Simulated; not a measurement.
# RbCaBr3, space group Pm-3m: a comparison of functionals at one structure

Program: the DFT code, driven from Python.

Run as a notebook:

In [1]:
```python
import csv
import warnings

import dft as az

SETTINGS = {
    "smearing": "Fixed",
    "tolerance": 1e-08,
    "max_scf": 200,
}
```

In [2]:
```python
warnings.simplefilter("ignore", az.DeckWarning)
```

In [3]:
```python
rbcabr3 = (
    az.Lattice.of([5.73669, 0.0, 0.0], [0.0, 5.73669, 0.0], [0.0, 0.0, 5.73669])
    .atom("Rb", [0.5, 0.5, 0.5])
    .atom("Ca", [0.0, 0.0, 0.0])
    .atom("Br", [0.5, 0.0, 0.0])
    .atom("Br", [0.0, 0.5, 0.0])
    .atom("Br", [0.0, 0.0, 0.5])
)

base = rbcabr3.calculation()
base = base.basis(24 * az.Ry, density_ratio=6).kpoints(4, center="gamma")
base = base.occupations(SETTINGS["smearing"])
base = base.scf(tolerance=SETTINGS["tolerance"], max_iterations=SETTINGS["max_scf"])
base = base.stress()
```

In [4]:
```python
rows = []
for value in ["pbesol", "blyp", "lda"]:
    rep = base.functional(value).run().report
    rows.append((value, rep["free_energy_ev"] / len(rep["lattice"]["sites"]), rep["n_iterations"], sum(rep["stress_gpa"][i][i] for i in range(3)) / 3, rep["n_kpoints"]))

with open("xc.csv", "w", newline="") as handle:
    writer = csv.writer(handle)
    writer.writerow(["functional", "F/atom (eV)", "iterations", "P (GPa)", "k-points"])
    writer.writerows([round(v, 5) if isinstance(v, float) else v for v in row] for row in rows)
print(open("xc.csv").read())
```
```text
functional,F/atom (eV),iterations,P (GPa),k-points
pbesol,-2645.94068,7,-1.19657,10
blyp,-2699.3658,6,0.94089,10
lda,-2606.87409,7,-2.44156,10
```

The cutoff lies under the one recommended for these potentials. Under the recommended cutoff a pressure can be off by several GPa, even in sign. The program warned that this SCF threshold is loose for forces or stresses. Pressure is positive in compression. This cell is a computed structure, which may not be the phase found in nature. Total energies of different functionals can't be compared; pressures, moments and gaps at this one structure can. The script silences the warnings on its input, which a real study should read. Timing: 6.3 s on 1 thread of Arm Neoverse V2, with other jobs on the host, peak memory 0.45 GiB.
